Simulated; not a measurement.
# GaBN+ (singlet): correlated methods under varied settings, part 2 of 2

Gaussian basis; the settings change from run to run.

## (9) CASSCF(4,7)/STO-3G

Input file in.yaml:

```yaml
crystal:
  periodic: [false, false, false]
  atoms:
    - {symbol: B, position_ang: [0.000000, 0.000000, -1.467200]}
    - {symbol: N, position_ang: [0.000000, 0.000000, -0.205200]}
    - {symbol: Ga, position_ang: [0.000000, 0.000000, 1.672400]}
basis:
  gaussian: {orbitals: STO-3G, point_charges: [{charge: -0.50, position_ang: [3.507, -0.600, 0.106]}]}
total_charge: 1
correlation: {active_space: {window: {electrons: 4, orbitals: 7}, states: [{multiplicity: 1, weights: [0.5, 1]}]}}
accuracy: high
```

Run with:

```bash
$ dft run in.yaml --threads 1 --pin off --events-out ev --progress --plain --max-ram 2393MiB
```

The program printed:

```text
Functional definition: HF
  name "HF"
  cite "Fock, Z. Phys. 61, 126 (1930) doi:10.1007/BF01340294"
  parent pbe
  exchange = exact_x
  correlation = 0
403 factors; integrals over basis functions are off by at most 5.2e-9 eV
mean field evaluation 1: about -53818.0825 eV, gradient 7.2e1 eV
mean field evaluation 2: about -53818.1405 eV, gradient 7.2e1 eV
mean field evaluation 4: about -53840.9448 eV, gradient 1.2e1 eV
mean field evaluation 8: about -53842.0587 eV, gradient 4.3e0 eV
mean field evaluation 16: about -53842.1906 eV, gradient 1.4e-1 eV
mean field evaluation 32: about -53842.1494 eV, gradient 1.1e0 eV
mean field evaluation 64: about -53842.1871 eV, gradient 1.1e0 eV
mean field evaluation 96: about -53842.2036 eV, gradient 1.7e-1 eV
mean field evaluation 128: about -53842.1972 eV, gradient 8.1e-4 eV
mean field -53842.19721186 eV, -1978.6642519839 hartree, gradient 2.4e-8 eV, S^2 0.000000; 8 other end points of the search recorded, 0 dependent functions left out
reference -53842.19721186 eV, -1978.6642519839 hartree; 21, 21 occupied and 7, 7 virtual orbitals, 403 factors
state -53849.12608518 eV, -1978.9188833817 hartree
state -53849.01308772 eV, -1978.9147308016 hartree
1 active orbitals were swapped for others, from the solution at -53847.29635204 eV, -1978.8516419291 hartree to that at -53847.58086977 eV, -1978.8620977630 hartree; typed "places" are swapped only where nearly empty or full, and so, without "given_window_search", are "orbital_numbers", "shells" and a window whose orbitals a file names under [Active]
1 active orbitals were swapped for others, from the solution at -53847.58086977 eV, -1978.8620977630 hartree to that at -53847.58621191 eV, -1978.8622940829 hartree; typed "places" are swapped only where nearly empty or full, and so, without "given_window_search", are "orbital_numbers", "shells" and a window whose orbitals a file names under [Active]
2 active orbitals were swapped for others, from the solution at -53847.58621191 eV, -1978.8622940829 hartree to that at -53849.05075354 eV, -1978.9161149950 hartree; typed "places" are swapped only where nearly empty or full, and so, without "given_window_search", are "orbital_numbers", "shells" and a window whose orbitals a file names under [Active]
Total energy: -53849.05075354 eV, -1978.9161149950 hartree
```

Run time: 5.5 s. Hardware: 1 thread of AMD EPYC 9R45, shared host.

From the report: 441 determinants; active occupations (of the averaged states) 1.67, 1.33, 1.00, 0.00, 0.00, 0.00, 0.00.

## (10) BCCD(T) on UHF/cc-pVDZ

Input file in.yaml:

```yaml
crystal:
  periodic: [false, false, false]
  atoms:
    - {symbol: B, position_ang: [0.000000, 0.000000, -1.467200]}
    - {symbol: N, position_ang: [0.000000, 0.000000, -0.205200]}
    - {symbol: Ga, position_ang: [0.000000, 0.000000, 1.672400]}
basis:
  gaussian: {orbitals: cc-pVDZ}
total_charge: 1
magnetization: {spin_polarized: true, initial_magnetization: 0}
correlation: {method: bccd_t, electrons: outside_noble_gas}
output: {forces: true}
```

The command is unchanged.

The program printed:

```text
Functional definition: HF
  name "HF"
  cite "Fock, Z. Phys. 61, 126 (1930) doi:10.1007/BF01340294"
  parent pbe
  exchange = exact_x
  correlation = 0
593 factors; integrals over basis functions are off by at most 1.2e-3 eV
mean field evaluation 1: about -54463.1778 eV, gradient 4.8e1 eV
mean field evaluation 2: about -54463.2461 eV, gradient 4.8e1 eV
mean field evaluation 4: about -54474.8310 eV, gradient 4.0e0 eV
mean field evaluation 8: about -54475.4031 eV, gradient 3.2e-1 eV
mean field evaluation 16: about -54475.4299 eV, gradient 1.4e-6 eV
mean field evaluation 32: about -54478.0271 eV, gradient 1.3e-4 eV
mean field evaluation 64: about -54475.4293 eV, gradient 1.9e-1 eV
mean field evaluation 96: about -54477.0466 eV, gradient 1.6e-1 eV
mean field evaluation 128: about -54477.1711 eV, gradient 1.8e0 eV
mean field evaluation 160: about -54471.1230 eV, gradient 2.9e1 eV
mean field evaluation 192: about -54472.0029 eV, gradient 5.5e0 eV
mean field evaluation 224: about -54474.6165 eV, gradient 1.7e1 eV
mean field evaluation 256: about -54476.9809 eV, gradient 1.9e0 eV
mean field evaluation 288: about -54477.8898 eV, gradient 1.5e0 eV
mean field evaluation 320: about -54474.4558 eV, gradient 8.4e-4 eV
mean field evaluation 352: about -54474.4555 eV, gradient 7.6e-2 eV
mean field evaluation 384: about -54474.2360 eV, gradient 2.5e-3 eV
mean field evaluation 416: about -54472.6877 eV, gradient 3.6e-1 eV
mean field evaluation 448: about -54473.4038 eV, gradient 8.3e-3 eV
mean field evaluation 480: about -54472.6950 eV, gradient 9.2e-2 eV
mean field evaluation 512: about -54466.0248 eV, gradient 1.6e1 eV
mean field evaluation 544: about -54472.6445 eV, gradient 1.3e1 eV
mean field evaluation 576: about -54477.0468 eV, gradient 2.0e-3 eV
mean field evaluation 608: about -54472.8559 eV, gradient 8.9e-2 eV
mean field evaluation 640: about -54472.8513 eV, gradient 3.6e-1 eV
mean field evaluation 672: about -54466.1265 eV, gradient 6.2e0 eV
mean field evaluation 704: about -54472.6952 eV, gradient 9.1e-2 eV
mean field evaluation 736: about -54472.6952 eV, gradient 8.8e-2 eV
mean field evaluation 768: about -54469.7439 eV, gradient 4.9e0 eV
mean field evaluation 800: about -54469.4015 eV, gradient 9.7e-1 eV
mean field evaluation 832: about -54468.5616 eV, gradient 2.0e1 eV
mean field evaluation 864: about -54477.9654 eV, gradient 1.4e0 eV
mean field evaluation 896: about -54474.2364 eV, gradient 8.4e-2 eV
mean field evaluation 928: about -54474.4564 eV, gradient 1.4e-1 eV
mean field evaluation 960: about -54476.3255 eV, gradient 9.2e0 eV
mean field evaluation 992: about -54475.4299 eV, gradient 1.2e-3 eV
mean field evaluation 1024: about -54478.0271 eV, gradient 2.7e-2 eV
mean field evaluation 1056: about -54477.0468 eV, gradient 2.9e-2 eV
mean field evaluation 1088: about -54477.0464 eV, gradient 6.3e-2 eV
mean field evaluation 1120: about -54475.9831 eV, gradient 4.8e0 eV
mean field evaluation 1152: about -54474.4558 eV, gradient 3.2e-3 eV
mean field -54478.02712623 eV, -2002.0305703558 hartree, gradient 4.3e-6 eV, S^2 1.049005; 12 other end points of the search recorded, 0 dependent functions left out
determinant -54478.02712623 eV, -2002.0305703558 hartree, with singles and doubles -54484.56687561 eV, -2002.2709017128 hartree
determinant -54477.04682763 eV, -2001.9945450468 hartree, with singles and doubles -54483.09068318 eV, -2002.2166526415 hartree
determinant -54475.42987949 eV, -2001.9351232986 hartree, with singles and doubles -54484.09606061 eV, -2002.2535995807 hartree
determinant -54478.02712623 eV, -2002.0305703558 hartree, with singles and doubles -54484.57821469 eV, -2002.2713184162 hartree
determinant -54475.42987949 eV, -2001.9351232986 hartree, with singles and doubles -54484.15430934 eV, -2002.2557401821 hartree
16 core orbitals not correlated: weight in the atoms' cores, before any rotation towards them, 0.985 or more for the frozen orbitals, at most 0.013 for the correlated occupied ones
reference -54478.02712623 eV, -2002.0305703558 hartree; 5, 5 occupied and 34, 34 virtual orbitals, 593 factors
second order -6.25176331 eV of doubles, -0.00000000 eV of singles
cycle   1  -6.50861841 eV  change    4.2e-2 eV  update   1.7e-2
cycle   2  -6.52116122 eV  change   -1.3e-2 eV  update   5.5e-3
cycle   3  -6.52125254 eV  change   -9.1e-5 eV  update   3.0e-3
cycle   4  -6.51853210 eV  change    2.7e-3 eV  update   1.6e-3
cycle   5  -6.51914919 eV  change   -6.2e-4 eV  update   9.5e-4
cycle   6  -6.51942910 eV  change   -2.8e-4 eV  update   5.0e-4
cycle   7  -6.51941417 eV  change    1.5e-5 eV  update   3.4e-4
cycle   8  -6.51952288 eV  change   -1.1e-4 eV  update   2.5e-4
cycle   9  -6.51957426 eV  change   -5.1e-5 eV  update   1.8e-4
cycle  10  -6.51957124 eV  change    3.0e-6 eV  update   1.4e-4
cycle  11  -6.51965226 eV  change   -8.1e-5 eV  update   1.1e-4
cycle  12  -6.51965329 eV  change   -1.0e-6 eV  update   7.5e-5
cycle  13  -6.51968275 eV  change   -2.9e-5 eV  update   3.8e-5
cycle  14  -6.51969438 eV  change   -1.2e-5 eV  update   2.1e-5
cycle  15  -6.51970076 eV  change   -6.4e-6 eV  update   9.7e-6
cycle  16  -6.51970428 eV  change   -3.5e-6 eV  update   4.4e-6
cycle  17  -6.51970451 eV  change   -2.2e-7 eV  update   2.1e-6
cycle  18  -6.51970478 eV  change   -2.7e-7 eV  update   1.0e-6
perturbative correction -0.37805475 eV, -0.0138932559 hartree
WARN: the results are in doubt because among natural orbitals full CI differs from the method by -0.087 eV
the calculation of the forces begins
Total energy: -54484.92488576 eV, -2002.2840583433 hartree
Atom 0 at     0.000000     0.000000    -1.467200 Å, force    -0.000000    -0.000000    -2.282702 eV/Å
Atom 1 at     0.000000     0.000000    -0.205200 Å, force    -0.000000    -0.000000     3.880102 eV/Å
Atom 2 at     0.000000     0.000000     1.672400 Å, force    -0.000000    -0.000000    -1.597400 eV/Å
Dipole moment:     0.000000     0.000000     0.215552 e Å
In doubt: among natural orbitals full CI differs from the method by -0.087 eV
```

It took 8 s on 1 thread of AMD EPYC 9R45, shared host.

From the report: ⟨S²⟩ of the determinant 1.049 (pure singlet: 0.00); correlation -6.8978 eV; largest double amplitude 0.08. The determinant is far from a pure spin state, so its energy mixes those of several spin states (harmless only where they are near-degenerate, as at dissociation). The program marks this result as in doubt; its last lines say why.

## (11) The runs in one table

 † marks a result that the program doubts.

```tsv
level	correlated	functions	energy (eV)	time
BCCD(T) on UHF/6-31G	outside noble gas	47	-54474.4530	1.8 s
CASSCF(4,7)/6-31G (lowest root of an average)		47	-54469.6981	0.57 s
MP2 on RHF/def2-mTZVP	valence	74	-54489.0357	1.1 s
BCCD(T) on RHF/cc-pVDZ †	outside noble gas	55	-54485.0852	1.1 s
HF/6-31G		47	-54466.9150	0.21 s
MP2 on RHF/cc-pVDZ	all	55	-54484.6710	1.1 s
BCCD(T) on RHF/cc-pVDZ †	outside noble gas	55	-54485.0852	0.84 s
CASSCF(4,7)/STO-3G (mean of several states, beside a point charge)		28	-53849.0508	5.5 s
BCCD(T) on UHF/cc-pVDZ †	outside noble gas	55	-54484.9249	8 s
```

## (12) Results

What follows sums up all 2 parts.

| quantity | value |
| --- | --- |
| runs | 9 |
| quickest | HF/6-31G, 0.21 s |
| slowest | BCCD(T) on UHF/cc-pVDZ †, 8 s |

What this shows: Total energies in different bases, with other cores or another treatment of relativity can't be set against each other. BCCD(T) on UHF/cc-pVDZ † took 38 times as long as HF/6-31G; the jobs differ in more than the method.
